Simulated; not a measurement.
# BN: a line through a two-coordinate scan

Aim: follow the energy of BN (F-43m, No. 216; 2 atoms in the cell) along one coordinate, length along [111] over the lengths across it, with the other held at volume per atom = 5.506 Å³.

Computed with an electronic-structure code (DFT LDA, scalar-relativistic, plane waves, PAW, unless a step's input says otherwise).

16 further runs of the same task are left out: 16 set aside as unsound or not needed.

## Step 1: The structure to begin with

The structure is cubic, space group F-43m (No. 216). The conventional cell has a = 3.580 Å, b = 3.580 Å, c = 3.580 Å, α = 90.00°, β = 90.00°, γ = 90.00°. Around B (site symmetry -43m) lie 4 N at 1.55 Å. Around N (site symmetry -43m) lie 4 B at 1.55 Å.

Structure file:

```
B N
1.0
     0.00000    1.79000    1.79000
     1.79000    0.00000    1.79000
     1.79000    1.79000    0.00000
B N
1 1
Cartesian
  0.0000 0.0000 0.0000
  2.6850 2.6850 2.6850
```

It goes back to an entry of the Materials Project.

This cell was relaxed beforehand with the same method: volume 5.74 Å³/atom, gap on the mesh 4.39 eV.

## Step 2: What is varied

The energy is mapped over volume and the cell's shape.

The axes are (1) volume per atom: 7 values from 5.047 to 6.424 Å³; (2) length along [111] over the lengths across it, relative to the cubic cell: 7 values from 0.886 to 1.128.

Nothing else is relaxed (fractional coordinates fixed). Energies count from the relaxed crystal. Points are written as (first, second).

## Step 3: The run at (5.506 Å³, 0.886)

input.yaml reads:

```yaml
crystal:
  lattice:
    - [0.0, 1.8382397508, 1.8382397508]
    - [1.8382397508, 0.0, 1.8382397508]
    - [1.699023727, 1.699023727, 0.1392160238]
  atoms:
    - { symbol: B, position: [0.0, 0.0, 0.0] }
    - { symbol: "N", position: [0.75, 0.75, 0.75] }
basis:
  ecutwfc: 520.0
kpoints:
  mp_grid: { grid: [12, 12, 12] }
hamiltonian:
  xc: lda
  pseudopotentials: { kind: paw, paw: { folder: soft_1 } }
scf:
  occupations: { method: gaussian, width: 0.05 }
output:
  forces: true
  stress: true
  eigenvalues: true
```

On the command line:

```console
$ dft run input.yaml --threads 1 --pin off --max-ram 2048MiB --backend cpu --events-out ev --progress --plain --runs-dir out
```

The log of the run, cut to the lines that bear on the results:

```text
Warning: <dir> the record states the generating functional pbe (its physics header spells it `PBE`), which answers neither for hamiltonian.xc's functional nor for the lda family's — results may be inconsistent (PPs are generated against a specific XC)
[...]
Warning: RAYON_NUM_THREADS=1 ignored (pool sized by the plan → 1); use --threads N
[...]
Pseudopotentials: kind: paw
Pseudopotential: B, paw, valence charge 3, recommended cutoff 420 eV (normal), <dir>
Pseudopotential: N, paw, valence charge 5, recommended cutoff 420 eV (normal), <dir>
Functional definition: SPW92
[...]
Crystal: 2 atoms, lattice volume = 11.012 Å³
Basis set: ecut = 520 eV, 307 PW (Γ)
Bands: 8, of which v1, the nominal top of the filled ones, is band 4 counted from 1 (3 counted from 0)
Symmetry: 6 space group operations
Space group: R3m (ITA 160), of the structure as read, at distance tolerance 2.2e-5 Å
k-points: 189 of 1728 (time reversal used)
[...]
SCF iter   1: F=—  HF=-527.023411 eV  |F-HF|=—  |Δ(HF+E_count)|=         —  Δρ=1.67e-1  dr2=2.40e0  ethr=3.10e-3  ⟨swp⟩=4.4  Hψ=9734  notcnv=0
[...]
SCF iter   7: F=-526.079600 eV  HF=-526.079600 eV  |F-HF|=4.00e-11  |Δ(HF+E_count)|=   4.24e-9  Δρ=2.44e-6  dr2=1.67e-10  ethr=1.88e-10  ⟨swp⟩=1.4  Hψ=4538  notcnv=0
[...]
SCF converged after 7 iterations
Free energy (F): -526.079600 eV
[...]
E sigma→0 (E₀):  -526.079600 eV
Fermi energy:    14.107551 eV
[...]
--- Forces (eV/Å), atoms counted from 1 ---
  atom   1  B     -0.91836202    -0.91836202     0.91836202
  atom   2  N      0.91835719     0.91835719    -0.91835719
[...]
--- Stress (GPa, compression-positive) ---
       26.314303      45.918128     -45.918128
       45.918128      26.314303     -45.918128
      -45.918128     -45.918128      26.314303
  P = ⅓ Tr σ = 26.3143 GPa (263.143 kbar)
--- Band table (eV; the first three rows and the last of 189) ---
  k-point 0: bands = ["-8.8619", "11.9820", "11.9820", "12.0888", "19.9991", "19.9991", "20.7358", "26.6996"]
[...]
```

Wall time 4.9 s (1 thread of Arm Neoverse N1, shared host); peak memory 0.28 GiB.

That is 198 meV/atom from the zero.

## Step 4: Grid point (5.506 Å³, 0.923)

input.yaml: that of step 3 with these lines changed.

```diff
@@ -2,5 +2,5 @@
   lattice:
-    - [0.0, 1.8382397508, 1.8382397508]
-    - [1.8382397508, 0.0, 1.8382397508]
-    - [1.699023727, 1.699023727, 0.1392160238]
+    - [0.0, 1.8137449117, 1.8137449117]
+    - [1.8137449117, 0.0, 1.8137449117]
+    - [1.7203975069, 1.7203975069, 0.0933474048]
   atoms:
```

On the command line:

```console
$ dft run input.yaml --threads 1 --pin off --max-ram 2048MiB --backend cpu --events-out ev --progress --plain --runs-dir out
```

The log of the run, cut to the lines that bear on the results:

```text
[...]
SCF converged after 7 iterations
Free energy (F): -526.288922 eV
[...]
E sigma→0 (E₀):  -526.288922 eV
Fermi energy:    14.243868 eV
[...]
--- Forces (eV/Å), atoms counted from 1 ---
  atom   1  B     -0.48512580    -0.48512580     0.48512580
  atom   2  N      0.48512213     0.48512213    -0.48512213
[...]
--- Stress (GPa, compression-positive) ---
       21.409419      29.877692     -29.877692
       29.877692      21.409419     -29.877692
      -29.877692     -29.877692      21.409419
  P = ⅓ Tr σ = 21.4094 GPa (214.094 kbar)
--- Band table (eV; the first three rows and the last of 189) ---
  k-point 0: bands = ["-8.8401", "11.9912", "11.9912", "12.1577", "20.3477", "20.3477", "21.1765", "25.2773"]
[...]
```

Wall time 4.8 s (1 thread of Arm Neoverse N1, shared host); peak memory 0.28 GiB.

Energy on the map's scale: 93 meV/atom.

## Step 5: Grid point (5.506 Å³, 0.961)

input.yaml: that of step 4 with these lines changed.

```diff
@@ -2,5 +2,5 @@
   lattice:
-    - [0.0, 1.8137449117, 1.8137449117]
-    - [1.8137449117, 0.0, 1.8137449117]
-    - [1.7203975069, 1.7203975069, 0.0933474048]
+    - [0.0, 1.7896353168, 1.7896353168]
+    - [1.7896353168, 0.0, 1.7896353168]
+    - [1.7426275625, 1.7426275625, 0.0470077543]
   atoms:
@@ -21 +21,5 @@
   eigenvalues: true
+  write_density: true
+  write_potential: true
+  elf: true
+  volumetric_format: npy
```

On the command line:

```console
$ dft run input.yaml --threads 1 --pin off --max-ram 2048MiB --backend cpu --events-out ev --progress --plain --runs-dir out
```

The log of the run:

```text
[... 34 lines left out ...]
SCF 1 converged in 7 iterations: F = -526.411315 eV  dr2 = 3.91e-11
SCF converged after 7 iterations
Free energy (F): -526.411315 eV
Harris-Foulkes:  -526.411315 eV  (|F-HF|=1.96e-11)
Internal energy: -526.411315 eV  (E = F + TS)
E sigma→0 (E₀):  -526.411315 eV
Fermi energy:    14.306030 eV
--- Per-component energies (eV) ---
  E_band       = 31.077499
  E_kinetic    = 187.449071
  E_local      = -153.167262  (includes V_loc(G=0)·N_el)
  E_nonlocal   = 44.496613
  E_hartree    = 46.851120
  E_xc         = -93.402678
  E_vxc        = -115.988523  (∫ρ·V_xc dr)
  E_paw        = -192.059460  (= ΣΔE_a)
  E_vpaw       = -25.414538  (= ΣTr[D̂ρ^β])
  E_aug_tail   = -0.000036  (compensation charges beyond the density's cutoff)
  E_ewald      = -366.704562
  E_core_change = 0.125878  (= ΣΔE_core)
  E_smearing   = -0.000000  (= −TS)
  E_closure    = -0.000000  (closes the sum)
  Σ components = -526.411315   (vs F -526.411315, Δ=0.00e0)
--- Forces (eV/Å), atoms counted from 1 ---
  atom   1  B     -0.18426377    -0.18426377     0.18426377
  atom   2  N      0.18426568     0.18426568    -0.18426568
  max |Σ_I F_I| component: 1.91e-6 eV/Å
--- Stress (GPa, compression-positive) ---
       18.565840      14.599254     -14.599254
       14.599254      18.565840     -14.599254
      -14.599254     -14.599254      18.565840
  P = ⅓ Tr σ = 18.5658 GPa (185.658 kbar)
--- Band table (eV; the first three rows and the last of 189) ---
  k-point 0: bands = ["-8.8261", "12.0192", "12.0192", "12.1514", "20.7116", "20.7116", "21.4413", "24.1054"]
  k-point 1: bands = ["-8.6364", "11.3133", "11.7848", "11.7848", "21.0572", "21.0572", "21.4043", "24.7580"]
  k-point 2: bands = ["-8.0726", "9.2561", "11.2301", "11.2301", "21.5114", "21.8336", "21.8336", "25.9888"]
  k-point 188: bands = ["-3.0783", "2.4457", "5.9639", "7.1755", "21.9608", "25.0484", "27.6421", "28.7515"]
```

Wall time 6.6 s (1 thread of Arm Neoverse N1, shared host); peak memory 0.28 GiB.

Axes a, b and c in the maps are those of this run's conventional cell (a, b, c = 2.531, 2.531, 5.955 Å).

Density in a lattice plane of the grid's cell (edges 2.53 and 5.96 Å, at 0.000 of the third edge), which holds B and N.

Ten even steps from '0' (0.10 e/Å³) to '9' (3.72 e/Å³):
```
1111000111
3210000012
6421000124
9841000148
9962101269
9852111258
4321101123
1000000000
0000000000
0000111000
0001222100
0001333100
0001232100
0000111000
0000000000
0000000000
0000111000
1111222111
1122222221
0111111111
```
Columns run along the first of these edges and rows up along the second, over one cell in 10 and 20 even steps from the bottom left corner. Atoms in the plane (fractional): B at (0.00, 0.00), N at (1.00, 0.75).

ELF in the same plane.

Values, 12 rows by 6 columns:
```
0.70 0.54 0.23 0.13 0.23 0.54
0.84 0.79 0.41 0.08 0.41 0.79
0.01 0.62 0.72 0.29 0.72 0.62
0.67 0.80 0.67 0.28 0.67 0.80
0.31 0.25 0.22 0.29 0.22 0.25
0.02 0.08 0.41 0.64 0.41 0.08
0.04 0.21 0.73 0.89 0.73 0.21
0.04 0.20 0.68 0.88 0.68 0.20
0.03 0.07 0.22 0.32 0.22 0.07
0.14 0.21 0.41 0.50 0.41 0.21
0.16 0.52 0.73 0.68 0.73 0.52
0.02 0.26 0.68 0.64 0.68 0.26
```
Columns run along the first of these edges and rows up along the second, over one cell in 6 and 12 even steps from the bottom left corner. Atoms in the plane (fractional): B at (0.00, 0.00), N at (1.00, 0.75).

Both are smooth fields of the valence electrons: close to the nuclei they are not physical.

Outside the cores ELF peaks at 0.92 on the N–B line, 0.7 Å from N.

On the map this point reads 32 meV/atom.

## Step 6: The run at (5.506 Å³, 1.041)

input.yaml reads:

```yaml
crystal:
  lattice:
    - [0.0, 1.7423222892, 1.7423222892]
    - [1.7423222892, 0.0, 1.7423222892]
    - [1.7899457651, 1.7899457651, -0.0476234759]
  atoms:
    - { symbol: B, position: [0.0, 0.0, 0.0] }
    - { symbol: "N", position: [0.75, 0.75, 0.75] }
basis:
  ecutwfc: 520.0
kpoints:
  mp_grid: { grid: [12, 12, 12] }
hamiltonian:
  xc: lda
  pseudopotentials: { kind: paw, paw: { folder: soft_1 } }
scf:
  occupations: { method: gaussian, width: 0.05 }
output:
  forces: true
  stress: true
  eigenvalues: true
```

On the command line:

```console
$ dft run input.yaml --threads 1 --pin off --max-ram 2048MiB --backend cpu --events-out ev --progress --plain --runs-dir out
```

The log of the run, cut to the lines that bear on the results:

```text
Warning: <dir> the record states the generating functional pbe (its physics header spells it `PBE`), which answers neither for hamiltonian.xc's functional nor for the lda family's — results may be inconsistent (PPs are generated against a specific XC)
[...]
Warning: RAYON_NUM_THREADS=1 ignored (pool sized by the plan → 1); use --threads N
[...]
[... 4 set-up lines as earlier in the session ...]
[...]
Crystal: 2 atoms, lattice volume = 11.012 Å³
Basis set: ecut = 520 eV, 295 PW (Γ)
Bands: 8, of which v1, the nominal top of the filled ones, is band 4 counted from 1 (3 counted from 0)
[... 2 set-up lines as earlier in the session ...]
k-points: 189 of 1728 (time reversal used)
[...]
SCF iter   1: F=—  HF=-527.273952 eV  |F-HF|=—  |Δ(HF+E_count)|=         —  Δρ=1.60e-1  dr2=2.21e0  ethr=3.10e-3  ⟨swp⟩=4.4  Hψ=9673  notcnv=0
[...]
SCF iter   7: F=-526.412533 eV  HF=-526.412533 eV  |F-HF|=3.60e-11  |Δ(HF+E_count)|=  1.18e-10  Δρ=9.74e-7  dr2=5.74e-11  ethr=7.94e-11  ⟨swp⟩=2.0  Hψ=4556  notcnv=0
[...]
SCF converged after 7 iterations
Free energy (F): -526.412533 eV
[...]
E sigma→0 (E₀):  -526.412533 eV
Fermi energy:    14.302290 eV
[...]
--- Forces (eV/Å), atoms counted from 1 ---
  atom   1  B      0.08128133     0.08128133    -0.08128133
  atom   2  N     -0.08128475    -0.08128475     0.08128475
[...]
--- Stress (GPa, compression-positive) ---
       18.522138     -13.949921      13.949921
      -13.949921      18.522138      13.949921
       13.949921      13.949921      18.522138
  P = ⅓ Tr σ = 18.5221 GPa (185.221 kbar)
--- Band table (eV; the first three rows and the last of 189) ---
  k-point 0: bands = ["-8.8265", "11.9104", "12.1410", "12.1410", "20.0753", "21.4818", "21.4818", "23.9320"]
[...]
```

Run time: 4.8 s. Hardware: 1 thread of Arm Neoverse N1, shared host; peak memory 0.28 GiB.

On the map this point reads 32 meV/atom.

## Step 7: Grid point (5.506 Å³, 1.084)

input.yaml: that of step 6 with these lines changed.

```diff
@@ -2,5 +2,5 @@
   lattice:
-    - [0.0, 1.7423222892, 1.7423222892]
-    - [1.7423222892, 0.0, 1.7423222892]
-    - [1.7899457651, 1.7899457651, -0.0476234759]
+    - [0.0, 1.7191312882, 1.7191312882]
+    - [1.7191312882, 0.0, 1.7191312882]
+    - [1.8150588141, 1.8150588141, -0.0959275259]
   atoms:
@@ -21 +21,5 @@
   eigenvalues: true
+  write_density: true
+  write_potential: true
+  elf: true
+  volumetric_format: npy
```

On the command line:

```console
$ dft run input.yaml --threads 1 --pin off --max-ram 2048MiB --backend cpu --events-out ev --progress --plain --runs-dir out
```

The log of the run, cut to the lines that bear on the results:

```text
[...]
SCF converged after 7 iterations
Free energy (F): -526.298221 eV
[...]
E sigma→0 (E₀):  -526.298221 eV
Fermi energy:    14.293965 eV
[...]
--- Forces (eV/Å), atoms counted from 1 ---
  atom   1  B      0.07309803     0.07309803    -0.07309803
  atom   2  N     -0.07309700    -0.07309700     0.07309700
[...]
--- Stress (GPa, compression-positive) ---
       21.072114     -27.334103      27.334103
      -27.334103      21.072114      27.334103
       27.334103      27.334103      21.072114
  P = ⅓ Tr σ = 21.0721 GPa (210.721 kbar)
--- Band table (eV; the first three rows and the last of 189) ---
  k-point 0: bands = ["-8.8428", "11.6824", "12.2390", "12.2390", "18.8655", "21.8846", "21.8846", "24.5228"]
[...]
```

Run time: 6.6 s. Hardware: 1 thread of Arm Neoverse N1, shared host; peak memory 0.28 GiB.

Axes a, b and c in the maps are those of this run's conventional cell (a, b, c = 2.431, 2.431, 6.454 Å).

Density in a lattice plane of the grid's cell (edges 2.43 and 6.45 Å, at 0.000 of the third edge), which holds B and N.

Values in e/Å³, 12 rows by 6 columns:
```
0.57 0.72 0.92 1.07 0.92 0.72
0.19 0.25 0.42 0.54 0.42 0.25
0.10 0.15 0.30 0.41 0.30 0.15
0.16 0.28 0.73 1.14 0.73 0.28
0.16 0.31 0.93 1.54 0.93 0.31
0.10 0.17 0.41 0.61 0.41 0.17
0.25 0.26 0.30 0.33 0.30 0.26
1.98 1.42 0.73 0.49 0.73 1.42
3.44 3.08 0.92 0.45 0.92 3.08
2.41 1.37 0.42 0.19 0.42 1.37
0.92 0.64 0.30 0.19 0.30 0.64
0.33 0.79 0.73 0.65 0.73 0.79
```
Columns run along the first of these edges and rows up along the second, over one cell in 6 and 12 even steps from the bottom left corner. Atoms in the plane (fractional): B at (0.00, 0.00), N at (0.00, 0.25).

ELF in the same plane.

Ten even steps from ' ' (0.01) to '@' (0.91):
```
  ::**%%%%##%%%%**::
::--++##########++--
....--==******==--..
    ..::--==--::..  
      ::------::    
    ::==******==::  
  ..--##@@@@@@##--..
  ..--##@@@@@@##--..
    ::++%%%%%%++::  
    ..--**##**--..  
      ..--==--..    
--------::::::------
########==::==######
--**%%%%**--**%%%%**
  --##%%++--++%%##--
==**####--..--####**
@@@@%%++..  ..++%%@@
@@%%**--..  ..--**%%
::::--------------::
    ==####**####==  
```
Columns run along the first of these edges and rows up along the second, over one cell in 10 and 20 even steps from the bottom left corner. Atoms in the plane (fractional): B at (0.00, 0.00), N at (0.00, 0.25).

Both are smooth fields of the valence electrons: close to the nuclei they are not physical.

Outside the cores ELF peaks at 0.92 on the N–B line, 0.7 Å from N.

On the map this point reads 89 meV/atom.

## Step 8: The run at (5.506 Å³, 1.128)

input.yaml reads:

```yaml
crystal:
  lattice:
    - [0.0, 1.6962246514, 1.6962246514]
    - [1.6962246514, 0.0, 1.6962246514]
    - [1.8411953182, 1.8411953182, -0.1449706669]
  atoms:
    - { symbol: B, position: [0.0, 0.0, 0.0] }
    - { symbol: "N", position: [0.75, 0.75, 0.75] }
basis:
  ecutwfc: 520.0
kpoints:
  mp_grid: { grid: [12, 12, 12] }
hamiltonian:
  xc: lda
  pseudopotentials: { kind: paw, paw: { folder: soft_1 } }
scf:
  occupations: { method: gaussian, width: 0.05 }
output:
  forces: true
  stress: true
  eigenvalues: true
```

On the command line:

```console
$ dft run input.yaml --threads 1 --pin off --max-ram 2048MiB --backend cpu --events-out ev --progress --plain --runs-dir out
```

The log of the run, cut to the lines that bear on the results:

```text
Warning: <dir> the record states the generating functional pbe (its physics header spells it `PBE`), which answers neither for hamiltonian.xc's functional nor for the lda family's — results may be inconsistent (PPs are generated against a specific XC)
[...]
Warning: RAYON_NUM_THREADS=1 ignored (pool sized by the plan → 1); use --threads N
[...]
[... 4 set-up lines as earlier in the session ...]
[...]
Crystal: 2 atoms, lattice volume = 11.012 Å³
Basis set: ecut = 520 eV, 297 PW (Γ)
Bands: 8, of which v1, the nominal top of the filled ones, is band 4 counted from 1 (3 counted from 0)
[... 2 set-up lines as earlier in the session ...]
k-points: 189 of 1728 (time reversal used)
[...]
SCF iter   1: F=—  HF=-527.045262 eV  |F-HF|=—  |Δ(HF+E_count)|=         —  Δρ=1.65e-1  dr2=2.38e0  ethr=3.10e-3  ⟨swp⟩=4.3  Hψ=9722  notcnv=0
[...]
SCF iter   7: F=-526.111118 eV  HF=-526.111118 eV  |F-HF|=1.51e-11  |Δ(HF+E_count)|=   4.65e-9  Δρ=2.15e-6  dr2=1.77e-10  ethr=3.01e-10  ⟨swp⟩=1.8  Hψ=4790  notcnv=0
[...]
SCF converged after 7 iterations
Free energy (F): -526.111118 eV
[...]
E sigma→0 (E₀):  -526.111118 eV
Fermi energy:    14.273410 eV
[...]
--- Forces (eV/Å), atoms counted from 1 ---
  atom   1  B     -0.01228861    -0.01228861     0.01228861
  atom   2  N      0.01229240     0.01229240    -0.01229240
[...]
--- Stress (GPa, compression-positive) ---
       25.178335     -40.234871      40.234871
      -40.234871      25.178335      40.234871
       40.234871      40.234871      25.178335
  P = ⅓ Tr σ = 25.1783 GPa (251.783 kbar)
--- Band table (eV; the first three rows and the last of 189) ---
  k-point 0: bands = ["-8.8710", "11.3915", "12.3645", "12.3645", "17.6417", "22.2980", "22.2980", "25.2288"]
[...]
```

It took 5 s on 1 thread of Arm Neoverse N1, shared host; peak memory 0.28 GiB.

That is 182 meV/atom from the zero.

## Step 9: Results

```
length along [111] over the lengths across it, relative to the cubic cell  step  energy (meV/atom)  slope (meV/atom per unit)  pressure (GPa)  band gap on the k-mesh (eV)  largest force on an atom (eV/Å)
                                                                    0.886     3                198                      −3560            26.3                         4.04                             1.59
                                                                    0.923     4                 93                      −2225            21.4                         4.17                             0.84
                                                                    0.961     5                 32                      −1045            18.6                         4.31                             0.32
                                                                    1.000     –                 12                          0            17.6                         4.44                             0.00
                                                                    1.041     6                 32                        921            18.5                         4.32                             0.14
                                                                    1.084     7                 89                       1734            21.1                         4.11                             0.13
                                                                    1.128     8                182                       2451            25.2                         3.82                             0.02
```

Energies count from the relaxed crystal. Rows without a step come from runs not printed here or follow by symmetry. Slopes come from the forces (and the stress, where the cell changes), not from differences of energies.

Along the line the energy is lowest at 1.000, 12 meV/atom from the zero. A fit to energies and slopes at the lowest point and its two neighbours puts the minimum at 1.0000, with a curvature of about 24000 meV/atom per (unit)². The highest point computed, at 0.886, lies 186 meV/atom above the lowest. This is one cut through a surface in two coordinates; the map's lowest point lies off it. With the other coordinates free, the energies away from the reference would be the same or lower.

These are semilocal Kohn-Sham gaps, which aren't the measured quantity. Such gaps usually fall short of the measured ones.
